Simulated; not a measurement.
**C₄H₁₂ClN₂Y: single points with varied inputs**

How do the results and run time of C₄H₁₂ClN₂Y respond when the settings are drawn wide?

The runs use an electronic-structure code, Gaussian basis; the settings change from run to run.

## (1) The geometry

The geometry comes from an earlier relaxation with PBE0-D4 in a triple-zeta def2 set; it is a stationary point, not always the lowest conformer. Y takes a core potential in def2 sets; no spin-orbit term is included.

20 atoms, charge 0, spin multiplicity 1.

Atoms are counted from 1 here; the program's logs count them from 0.

Bond lengths: C1–N2 1.439 Å, C1–H9 1.102 Å, C1–H10 1.095 Å, C1–H11 1.102 Å, N2–C3 1.444 Å, N2–Y4 2.128 Å, C3–H12 1.101 Å, C3–H13 1.101 Å, C3–H14 1.098 Å, Y4–Cl5 2.502 Å, Y4–N6 2.128 Å, N6–C7 1.439 Å, N6–C8 1.444 Å, C7–H15 1.095 Å, C7–H16 1.102 Å, C7–H17 1.102 Å, C8–H18 1.101 Å, C8–H19 1.101 Å and more. Angles: N2–C1–H9 112.1°, N2–C1–H10 111.1°, N2–C1–H11 112.1°, H9–C1–H10 107.2°, H9–C1–H11 106.8°, H10–C1–H11 107.2°, C1–N2–C3 111.4°, C1–N2–Y4 130.3°, C3–N2–Y4 118.3°, N2–C3–H12 112.2°, N2–C3–H13 112.2°, N2–C3–H14 111.1°, H12–C3–H13 106.9°, H12–C3–H14 107.0°, H13–C3–H14 107.0°, N2–Y4–Cl5 120.4°, N2–Y4–N6 119.3°, Cl5–Y4–N6 120.4° and more.

## (2) SVWN5/def2-TZVP

Options: multiplicity 3, restricted open-shell orbitals, finite nuclei, high accuracy.

The input, in.yaml:

```yaml
crystal:
  periodic: [false, false, false]
  atoms:
    - {symbol: C, position_ang: [1.755285, -1.582710, -0.720554]}
    - {symbol: N, position_ang: [1.038616, -0.545772, -1.415186]}
    - {symbol: C, position_ang: [1.457350, -0.448585, -2.794074]}
    - {symbol: Y, position_ang: [-0.469182, 0.785298, -0.721465]}
    - {symbol: Cl, position_ang: [-1.482928, 2.467769, -2.271776]}
    - {symbol: N, position_ang: [-1.109268, 0.667162, 1.304122]}
    - {symbol: C, position_ang: [-0.682647, -0.203474, 2.367599]}
    - {symbol: C, position_ang: [-2.136486, 1.579579, 1.750045]}
    - {symbol: H, position_ang: [1.598249, -2.572874, -1.176939]}
    - {symbol: H, position_ang: [1.434054, -1.653279, 0.324025]}
    - {symbol: H, position_ang: [2.842242, -1.404186, -0.715520]}
    - {symbol: H, position_ang: [2.529341, -0.214156, -2.888017]}
    - {symbol: H, position_ang: [1.283956, -1.384206, -3.348597]}
    - {symbol: H, position_ang: [0.907809, 0.343210, -3.319733]}
    - {symbol: H, position_ang: [0.096206, -0.893072, 2.025236]}
    - {symbol: H, position_ang: [-1.510000, -0.815820, 2.759915]}
    - {symbol: H, position_ang: [-0.269275, 0.356200, 3.221613]}
    - {symbol: H, position_ang: [-1.791158, 2.225198, 2.572736]}
    - {symbol: H, position_ang: [-3.033416, 1.052240, 2.110970]}
    - {symbol: H, position_ang: [-2.458748, 2.241488, 0.935583]}
basis:
  gaussian: {orbitals: def2-TZVP, nuclear_model: gaussian}
magnetization: {spin_polarized: false, initial_magnetization: 2}
hamiltonian: {xc: {name: SVWN5}}
accuracy: high
output: {forces: true}
```

On the command line:

```console
dft run in.yaml --threads 4 --pin off --events-out ev --progress --plain --max-ram 46080MiB --backend cuda --devices 0, --max-vram 37GiB
```

Log (excerpt; [...] marks lines left out):

```text
Functional definition: SVWN5
  name "SVWN5"
  cite "Dirac, Proc. Camb. Phil. Soc. 26, 376 (1930) doi:10.1017/S0305004100016108"
  cite "Slater, Phys. Rev. 81, 385 (1951) doi:10.1103/PhysRev.81.385"
  cite "Vosko, Wilk & Nusair, Can. J. Phys. 58, 1200 (1980) doi:10.1139/p80-159"
[...]
6430 factors; integrals over basis functions are off by at most 1.1e-7 eV
[...]
mean field -20785.21313685 eV, -763.8424940558 hartree, gradient 2.6e-8 eV, S^2 2.000000; 3 other end points of the search recorded, 0 dependent functions left out
[...]
reference -20785.21314424 eV, -763.8424943273 hartree; 40, 38 occupied and 295, 297 virtual orbitals, 6430 factors
Total energy: -20785.21314424 eV, -763.8424943273 hartree
Atom 0 at     1.755285    -1.582710    -0.720554 Å, force    -0.531772     0.617827    -0.135699 eV/Å
Atom 1 at     1.038616    -0.545772    -1.415186 Å, force     1.578585    -1.309247    -0.937607 eV/Å
Atom 2 at     1.457350    -0.448585    -2.794074 Å, force    -0.422263     0.204531     0.621239 eV/Å
Atom 3 at    -0.469182     0.785298    -0.721465 Å, force    -0.504489     0.838687    -0.771035 eV/Å
Atom 4 at    -1.482928     2.467769    -2.271776 Å, force     0.133815    -0.221746     0.204535 eV/Å
Atom 5 at    -1.109268     0.667162     1.304122 Å, force    -0.825167     0.049341     2.097465 eV/Å
Atom 6 at    -0.682647    -0.203474     2.367599 Å, force    -0.041755     0.340822    -0.748249 eV/Å
Atom 7 at    -2.136486     1.579579     1.750045 Å, force     0.487953    -0.308365    -0.526570 eV/Å
Atom 8 at     1.598249    -2.572874    -1.176939 Å, force    -0.066644    -0.218945    -0.226261 eV/Å
Atom 9 at     1.434054    -1.653279     0.324025 Å, force    -0.122136     0.017289     0.287125 eV/Å
Atom 10 at     2.842242    -1.404186    -0.715520 Å, force     0.285897     0.112914    -0.095428 eV/Å
Atom 11 at     2.529341    -0.214156    -2.888017 Å, force     0.303432     0.012303     0.087013 eV/Å
Atom 12 at     1.283956    -1.384206    -3.348597 Å, force    -0.040228    -0.310851    -0.040284 eV/Å
Atom 13 at     0.907809     0.343210    -3.319733 Å, force    -0.172762     0.211738    -0.070006 eV/Å
Atom 14 at     0.096206    -0.893072     2.025236 Å, force     0.216346    -0.173430    -0.141378 eV/Å
Atom 15 at    -1.510000    -0.815820     2.759915 Å, force    -0.302095    -0.086299     0.070587 eV/Å
Atom 16 at    -0.269275     0.356200     3.221613 Å, force     0.049460     0.245410     0.200873 eV/Å
Atom 17 at    -1.791158     2.225198     2.572736 Å, force     0.175517     0.085082     0.249131 eV/Å
Atom 18 at    -3.033416     1.052240     2.110970 Å, force    -0.168590    -0.239415     0.121826 eV/Å
Atom 19 at    -2.458748     2.241488     0.935583 Å, force    -0.033105     0.132354    -0.247276 eV/Å
Dipole moment:     0.503315    -0.839641     0.772191 e Å
```

Run time: 19 s. Hardware: 1 × H100 (card shared with other runs) with 4 threads of AMD EPYC 7R13, shared host; peak host memory 1.6 GiB.

Largest force 2.255 eV/Å, dipole 5.99 D.

## (3) B97M-V/x2c-TZVPPall

This run has charge -1, multiplicity 2, a point charge of 0.50 e beside it, relativity set to none.

Changes to in.yaml since step 2:

```diff
@@ -24,6 +24,5 @@
 basis:
-  gaussian: {orbitals: def2-TZVP, nuclear_model: gaussian}
-magnetization: {spin_polarized: false, initial_magnetization: 2}
-hamiltonian: {xc: {name: SVWN5}}
-accuracy: high
-output: {forces: true}
+  gaussian: {orbitals: x2c-TZVPPall, point_charges: [{charge: 0.50, position_ang: [7.522, -0.464, 0.010]}]}
+total_charge: -1
+magnetization: {spin_polarized: true, initial_magnetization: 1}
+hamiltonian: {xc: {name: B97M-V}, pseudopotentials: {relativity: none}}
```

Launched as before.

Log (excerpt; [...] marks lines left out):

```text
Functional definition: B97M-V
  name "B97M-V"
  cite "Mardirossian & Head-Gordon, J. Chem. Phys. 142, 074111 (2015) doi:10.1063/1.4907719"
  cite "Becke, J. Chem. Phys. 107, 8554 (1997) doi:10.1063/1.475007"
  cite "Vydrov & Van Voorhis, J. Chem. Phys. 133, 244103 (2010) doi:10.1063/1.3521275"
  # Of w^i u^j: cxij and so on, Table III.
[...]
  gx(w, u) = cx00 + cx01*u + cx02*u^2 + (cx10 + cx11*u)*w
  gss(w, u) = css00 + css02*u^2 + css10*w + (css32*w^3 + css42*w^4)*u^2
  gos(w, u) = cos00 + cos01*u + cos03*u^3 + cos10*w + cos32*w^3*u^2
[...]
      + integral(e_c_pw_mod_opposite_spin*gos(b97_w_opposite, b97_u_opposite)) + vv10(b, c)
2545 factors; their error is unknown
[...]
mean field -109739.59766112 eV, -4032.8558298751 hartree, gradient 7.8e-5 eV, S^2 0.752251; 3 other end points of the search recorded, 0 dependent functions left out
reference -109739.59778754 eV, -4032.8558345212 hartree; 54, 53 occupied and 421, 422 virtual orbitals, 2545 factors
WARN: the results are in doubt because the basis set is contracted for relativity, which is off
Total energy: -109739.59778754 eV, -4032.8558345212 hartree
In doubt: the basis set is contracted for relativity, which is off
```

It took 10 s on 1 × H100 (card shared with other runs) with 4 threads of AMD EPYC 7R13, shared host; peak host memory 1.6 GiB.

⟨S²⟩ 0.752. The log holds a warning on this run.

## (4) r2SCAN50/STO-3G

Set apart from the defaults: charge +1, multiplicity 2, a point charge of 1.00 e beside it, D4 dispersion, high accuracy.

Changes to in.yaml since step 3:

```diff
@@ -24,5 +24,7 @@
 basis:
-  gaussian: {orbitals: x2c-TZVPPall, point_charges: [{charge: 0.50, position_ang: [7.522, -0.464, 0.010]}]}
-total_charge: -1
+  gaussian: {orbitals: STO-3G, point_charges: [{charge: 1.00, position_ang: [6.917, 0.136, 0.250]}]}
+total_charge: 1
 magnetization: {spin_polarized: true, initial_magnetization: 1}
-hamiltonian: {xc: {name: B97M-V}, pseudopotentials: {relativity: none}}
+hamiltonian: {xc: {name: r2SCAN50}, dispersion: d4}
+accuracy: high
+output: {forces: true}
```

On the command line:

```console
dft run in.yaml --threads 4 --pin off --events-out ev --progress --plain --max-ram 46080MiB --backend cpu
```

Log (excerpt; [...] marks lines left out):

```text
Functional definition: r2SCAN50
  name "r2SCAN50"
  cite "Bursch, Neugebauer, Ehlert & Grimme, J. Chem. Phys. 156, 134105 (2022) doi:10.1063/5.0086040"
  cite "Furness, Kaplan, Ning, Perdew & Sun, J. Phys. Chem. Lett. 11, 8208 (2020) doi:10.1021/acs.jpclett.0c02405"
  cite "Furness, Kaplan, Ning, Perdew & Sun, J. Phys. Chem. Lett. 11, 9248 (2020) doi:10.1021/acs.jpclett.0c03077"
  parent r2scan
[...]
1760 factors; integrals over basis functions are off by at most 3.7e-8 eV
[...]
mean field -109391.57087913 eV, -4020.0660815381 hartree, gradient 7.7e-8 eV, S^2 0.765675; 2 other end points of the search recorded, 0 dependent functions left out
[...]
reference -109391.57088046 eV, -4020.0660815872 hartree; 53, 52 occupied and 25, 26 virtual orbitals, 1760 factors
Total energy: -109391.72475880 eV, -4020.0717365119 hartree
[...]
Atom 10 at     2.842242    -1.404186    -0.715520 Å, force    -0.230436     0.031862    -0.085552 eV/Å
Atom 11 at     2.529341    -0.214156    -2.888017 Å, force    -0.218112    -0.043712     0.125105 eV/Å
Atom 12 at     1.283956    -1.384206    -3.348597 Å, force    -0.013629     0.144954     0.206583 eV/Å
Atom 13 at     0.907809     0.343210    -3.319733 Å, force    -0.032347    -0.023377     0.129534 eV/Å
Atom 14 at     0.096206    -0.893072     2.025236 Å, force    -0.113736     0.131368    -0.122807 eV/Å
Atom 15 at    -1.510000    -0.815820     2.759915 Å, force    -0.092407     0.283227    -0.199749 eV/Å
Atom 16 at    -0.269275     0.356200     3.221613 Å, force    -0.228047     0.191500    -0.243962 eV/Å
Atom 17 at    -1.791158     2.225198     2.572736 Å, force     0.199861    -0.292035    -0.065208 eV/Å
Atom 18 at    -3.033416     1.052240     2.110970 Å, force     0.283642    -0.204691    -0.033858 eV/Å
Atom 19 at    -2.458748     2.241488     0.935583 Å, force     0.126274    -0.111131    -0.084432 eV/Å
Dipole moment:    -0.302638    -0.462678     1.691425 e Å
```

It took 34 s on 4 threads of AMD EPYC 7R13, shared host; peak memory 1.1 GiB.

Largest force 5.317 eV/Å, ⟨S²⟩ 0.766.

## (5) B2PLYP/x2c-TZVPPall

Set apart from the defaults: high accuracy.

Changes to in.yaml since step 4:

```diff
@@ -24,6 +24,4 @@
 basis:
-  gaussian: {orbitals: STO-3G, point_charges: [{charge: 1.00, position_ang: [6.917, 0.136, 0.250]}]}
-total_charge: 1
-magnetization: {spin_polarized: true, initial_magnetization: 1}
-hamiltonian: {xc: {name: r2SCAN50}, dispersion: d4}
+  gaussian: {orbitals: x2c-TZVPPall}
+hamiltonian: {xc: {name: B2PLYP}}
 accuracy: high
```

On the command line:

```console
dft run in.yaml --threads 4 --pin off --events-out ev --progress --plain --max-ram 46080MiB --backend cuda --devices 0, --max-vram 37GiB
```

Log (excerpt; [...] marks lines left out):

```text
Functional definition: B2PLYP
  name "B2PLYP"
  cite "Grimme, J. Chem. Phys. 124, 034108 (2006) doi:10.1063/1.2148954"
  cite "Becke, Phys. Rev. A 38, 3098 (1988) doi:10.1103/PhysRevA.38.3098"
  cite "Lee, Yang & Parr, Phys. Rev. B 37, 785 (1988) doi:10.1103/PhysRevB.37.785"
[...]
8522 factors; integrals over basis functions are off by at most 1.8e-7 eV
[...]
mean field -111970.99986144 eV, -4114.8583482382 hartree, gradient 2.0e-8 eV, S^2 0.000000; 0 other end points of the search recorded, 0 dependent functions left out
25 core orbitals not correlated: weight in the atoms' cores, before any rotation towards them, 1.000 or more for the frozen orbitals, at most 0.000 for the correlated occupied ones
reference -111970.99990184 eV, -4114.8583497228 hartree; 28, 28 occupied and 422, 422 virtual orbitals, 8522 factors
second order -52.57910785 eV of doubles, -0.00000000 eV of singles
[...]
Atom 10 at     2.842242    -1.404186    -0.715520 Å, force    -0.103857    -0.015214    -0.004438 eV/Å
Atom 11 at     2.529341    -0.214156    -2.888017 Å, force    -0.103331    -0.025678     0.014562 eV/Å
Atom 12 at     1.283956    -1.384206    -3.348597 Å, force     0.017663     0.087988     0.059184 eV/Å
Atom 13 at     0.907809     0.343210    -3.319733 Å, force     0.056335    -0.082536     0.057819 eV/Å
Atom 14 at     0.096206    -0.893072     2.025236 Å, force    -0.079153     0.071279     0.031465 eV/Å
Atom 15 at    -1.510000    -0.815820     2.759915 Å, force     0.075851     0.061949    -0.038250 eV/Å
Atom 16 at    -0.269275     0.356200     3.221613 Å, force    -0.042606    -0.050265    -0.082939 eV/Å
Atom 17 at    -1.791158     2.225198     2.572736 Å, force    -0.029706    -0.067315    -0.077792 eV/Å
Atom 18 at    -3.033416     1.052240     2.110970 Å, force     0.089992     0.046095    -0.032649 eV/Å
Atom 19 at    -2.458748     2.241488     0.935583 Å, force     0.036001    -0.071023     0.083829 eV/Å
Dipole moment:     0.264291    -0.436427     0.403223 e Å
```

Run time: 45 s. Hardware: 1 × H100 (card shared with other runs) with 4 threads of AMD EPYC 7R13, shared host; peak host memory 9.1 GiB.

Largest force 0.461 eV/Å, dipole 3.12 D.

## (6) wB97X/def2-mTZVPP

Changes to in.yaml since step 5:

```diff
@@ -24,5 +24,4 @@
 basis:
-  gaussian: {orbitals: x2c-TZVPPall}
-hamiltonian: {xc: {name: B2PLYP}}
-accuracy: high
+  gaussian: {orbitals: def2-mTZVPP}
+hamiltonian: {xc: {name: wB97X}}
 output: {forces: true}
```

On the command line:

```console
dft run in.yaml --threads 4 --pin off --events-out ev --progress --plain --max-ram 46080MiB --backend cpu
```

Log (excerpt; [...] marks lines left out):

```text
Functional definition: wB97X
  name "wB97X"
  cite "Chai & Head-Gordon, J. Chem. Phys. 128, 084106 (2008) doi:10.1063/1.2834918"
  cite "Becke, J. Chem. Phys. 107, 8554 (1997) doi:10.1063/1.475007"
[...]
  # The coefficients of nought are those of the uniform gas.
[...]
      + exact_x_lr(omega)
[...]
      + integral(e_c_pw_opposite_spin*poly(b97_u_opposite, 1, cos1, cos2, cos3, cos4))
2350 factors; integrals over basis functions are off by at most 1.1e-3 eV
581 factors; integrals over basis functions are off by at most 2.2e-5 eV
[...]
mean field -20893.71833930 eV, -767.8299866984 hartree, gradient 5.1e-5 eV, S^2 0.000000; 0 other end points of the search recorded, 0 dependent functions left out
[...]
reference -20893.71828084 eV, -767.8299845501 hartree; 39, 39 occupied and 205, 205 virtual orbitals, 2350 factors
Total energy: -20893.71828084 eV, -767.8299845501 hartree
[...]
Atom 10 at     2.842242    -1.404186    -0.715520 Å, force    -0.023618     0.007773     0.005985 eV/Å
Atom 11 at     2.529341    -0.214156    -2.888017 Å, force    -0.024256     0.005697     0.010718 eV/Å
Atom 12 at     1.283956    -1.384206    -3.348597 Å, force    -0.009387     0.019702     0.016080 eV/Å
Atom 13 at     0.907809     0.343210    -3.319733 Å, force    -0.011435     0.017091    -0.012194 eV/Å
Atom 14 at     0.096206    -0.893072     2.025236 Å, force     0.019576    -0.014766    -0.015516 eV/Å
Atom 15 at    -1.510000    -0.815820     2.759915 Å, force     0.014536     0.007444    -0.019816 eV/Å
Atom 16 at    -0.269275     0.356200     3.221613 Å, force     0.000406    -0.006241    -0.025685 eV/Å
Atom 17 at    -1.791158     2.225198     2.572736 Å, force     0.003887    -0.010156    -0.024291 eV/Å
Atom 18 at    -3.033416     1.052240     2.110970 Å, force     0.017660     0.003273    -0.018489 eV/Å
Atom 19 at    -2.458748     2.241488     0.935583 Å, force    -0.007557     0.014821    -0.017041 eV/Å
Dipole moment:     0.282701    -0.466955     0.431387 e Å
```

Wall time 18 s (4 threads of AMD EPYC 7R13, shared host); peak memory 1.3 GiB.

Largest force 0.273 eV/Å, dipole 3.34 D.

## (7) r2SCAN/def2-TZVP

Set apart from the defaults: atoms shaken by 0.03 Å, a grid of angular degree 47, D3(BJ) with three-body dispersion, relativity set to scalar.

The input, in.yaml:

```yaml
crystal:
  periodic: [false, false, false]
  atoms:
    - {symbol: C, position_ang: [1.741774, -1.560184, -0.715938]}
    - {symbol: N, position_ang: [1.060216, -0.514940, -1.425284]}
    - {symbol: C, position_ang: [1.488436, -0.436621, -2.778991]}
    - {symbol: Y, position_ang: [-0.468106, 0.813061, -0.725313]}
    - {symbol: Cl, position_ang: [-1.402627, 2.423877, -2.286515]}
    - {symbol: N, position_ang: [-1.098025, 0.675777, 1.296418]}
    - {symbol: C, position_ang: [-0.658457, -0.220726, 2.333904]}
    - {symbol: C, position_ang: [-2.169901, 1.576730, 1.741361]}
    - {symbol: H, position_ang: [1.586357, -2.527116, -1.197120]}
    - {symbol: H, position_ang: [1.429999, -1.677418, 0.364919]}
    - {symbol: H, position_ang: [2.842068, -1.403621, -0.701340]}
    - {symbol: H, position_ang: [2.567498, -0.245824, -2.861605]}
    - {symbol: H, position_ang: [1.255470, -1.421115, -3.382670]}
    - {symbol: H, position_ang: [0.856353, 0.371383, -3.277422]}
    - {symbol: H, position_ang: [0.124577, -0.893056, 2.023732]}
    - {symbol: H, position_ang: [-1.558394, -0.798719, 2.771056]}
    - {symbol: H, position_ang: [-0.317120, 0.340332, 3.159924]}
    - {symbol: H, position_ang: [-1.794497, 2.164107, 2.589183]}
    - {symbol: H, position_ang: [-3.001519, 1.010472, 2.115830]}
    - {symbol: H, position_ang: [-2.440966, 2.269940, 0.965831]}
basis:
  gaussian: {orbitals: def2-TZVP, final_grid: {core_spheres: 20, valence_spheres: 16, degree: 47}}
hamiltonian: {xc: {name: r2SCAN}, dispersion: d3bjatm, pseudopotentials: {relativity: scalar}}
output: {forces: true}
```

On the command line:

```console
dft run in.yaml --threads 4 --pin off --events-out ev --progress --plain --max-ram 46080MiB --backend cuda --devices 0, --max-vram 37GiB
```

Log (excerpt; [...] marks lines left out):

```text
Functional definition: r2SCAN
  name "r2SCAN"
  cite "Furness, Kaplan, Ning, Perdew & Sun, J. Phys. Chem. Lett. 11, 8208 (2020) doi:10.1021/acs.jpclett.0c02405"
  cite "Furness, Kaplan, Ning, Perdew & Sun, J. Phys. Chem. Lett. 11, 9248 (2020) doi:10.1021/acs.jpclett.0c03077"
  parent r2scan
[...]
2150 factors; their error is unknown
[...]
mean field -20928.18108296 eV, -769.0964691683 hartree, gradient 8.3e-5 eV, S^2 0.000000; 0 other end points of the search recorded, 0 dependent functions left out
[...]
reference -20928.18110689 eV, -769.0964700476 hartree; 39, 39 occupied and 296, 296 virtual orbitals, 2150 factors
Total energy: -20928.33375471 eV, -769.1020797514 hartree
Relativity: scalar
Atom 0 at     1.741774    -1.560184    -0.715938 Å, force     0.423106    -0.179009     1.002396 eV/Å
[...]
Atom 10 at     2.842068    -1.403621    -0.701340 Å, force    -0.207893     0.003136     0.017092 eV/Å
Atom 11 at     2.567498    -0.245824    -2.861605 Å, force    -0.031297     0.174804    -0.257726 eV/Å
Atom 12 at     1.255470    -1.421115    -3.382670 Å, force     0.468980     1.411605     0.893416 eV/Å
Atom 13 at     0.856353     0.371383    -3.277422 Å, force     1.094061    -0.719255     0.164164 eV/Å
Atom 14 at     0.124577    -0.893056     2.023732 Å, force     0.187293    -0.374962    -0.254096 eV/Å
Atom 15 at    -1.558394    -0.798719     2.771056 Å, force     1.145344     0.261141    -0.656378 eV/Å
Atom 16 at    -0.317120     0.340332     3.159924 Å, force     0.797422     0.763136     1.333698 eV/Å
Atom 17 at    -1.794497     2.164107     2.589183 Å, force    -0.118057     0.258076     0.121345 eV/Å
Atom 18 at    -3.001519     1.010472     2.115830 Å, force    -0.906261    -0.292831     0.036226 eV/Å
Atom 19 at    -2.440966     2.269940     0.965831 Å, force    -0.398671     0.284484    -0.507436 eV/Å
Dipole moment:     0.168230    -0.335920     0.444733 e Å
```

It took 5.5 s on 1 × H100 (card shared with other runs) with 4 threads of AMD EPYC 7R13, shared host; peak host memory 0.99 GiB.

Largest force 2.441 eV/Å, dipole 2.80 D.

(Continued in part 2 of 2.)
